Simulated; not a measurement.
Program: an electronic-structure code.

The input (input.yaml):

```yaml
accuracy: low
crystal:
  lattice:
    - [6.241686, 0.0, 0.0]
    - [0.0, 6.241686, 0.0]
    - [0.0, 0.0, 8.443611]
  atoms:
    - { symbol: Al, position: [-0.02793393, 0.03735913, 0.65053395] }
    - { symbol: Al, position: [0.00616341, 0.03163406, 0.35344667] }
    - { symbol: Ru, position: [-0.01806747, -0.00867952, 0.00974753] }
    - { symbol: Al, position: [0.5195844, 0.02281899, 0.66549128] }
    - { symbol: Al, position: [0.52534765, 0.02205645, 0.35253149] }
    - { symbol: Ru, position: [0.49519745, -0.0035405, 0.02301174] }
    - { symbol: Al, position: [0.01069118, 0.50769008, 0.68137926] }
    - { symbol: Al, position: [-0.00661827, 0.50518155, 0.34656411] }
    - { symbol: Ru, position: [0.01155616, 0.48377132, 0.01829345] }
    - { symbol: Al, position: [0.28137652, 0.25250254, 0.16449078] }
    - { symbol: Al, position: [0.24992819, 0.23474647, 0.8428275] }
    - { symbol: Ru, position: [0.23474403, 0.2654769, 0.50346625] }
    - { symbol: Al, position: [0.48838075, 0.52095859, 0.65365479] }
    - { symbol: Al, position: [0.48107399, 0.51917158, 0.35828027] }
    - { symbol: Ru, position: [0.52814122, 0.51388551, -0.0049537] }
    - { symbol: Al, position: [0.75366051, 0.29100821, 0.1773991] }
    - { symbol: Al, position: [0.74680856, 0.25067117, 0.84266689] }
    - { symbol: Ru, position: [0.76554991, 0.27364802, 0.4987042] }
    - { symbol: Al, position: [0.26943753, 0.76487051, 0.15303624] }
    - { symbol: Al, position: [0.2576377, 0.77905178, 0.84603326] }
    - { symbol: Ru, position: [0.24285762, 0.77994991, 0.50512632] }
    - { symbol: Al, position: [0.76596281, 0.7842839, 0.19106401] }
    - { symbol: Al, position: [0.73729446, 0.76856926, 0.82516069] }
    - { symbol: Ru, position: [0.75433552, 0.76282309, 0.50534849] }
    - { symbol: H, position: [0.26781271, 0.506418, 0.89925691] }
basis:
  ecutwfc: 420.0
kpoints:
  mp_grid: { grid: [2, 2, 2] }
hamiltonian:
  xc: pbe
scf:
  occupations: { method: fermi_dirac, width: 0.05 }
  lower_state_search: "off"
  max_iter: 71
md:
  timestep: 0.5
  n_steps: 25
  ensemble: nvt_langevin
  temperature: 1680.0
  initial_velocities: maxwell_boltzmann
  seed: 591234
  friction: 0.05
  pressure: 1.0
```

Run as:

```bash
$ dft run input.yaml --threads 2 --pin off --max-ram 5120MiB --backend cpu --events-out ev --progress --plain --runs-dir out
```

Question: What does the program answer?

Answer: The program refused the input.

```
Error: invalid value for `md.pressure`: only applies to ensemble: npt_langevin — drop it or switch ensemble
```

The PBE dynamics run behind this (25 atoms in its input) lasted 0.03 s of wall time on 2 threads of Intel Xeon Platinum 8259CL (Skylake/Cascade Lake). The host was shared with other jobs. The program was a development build.
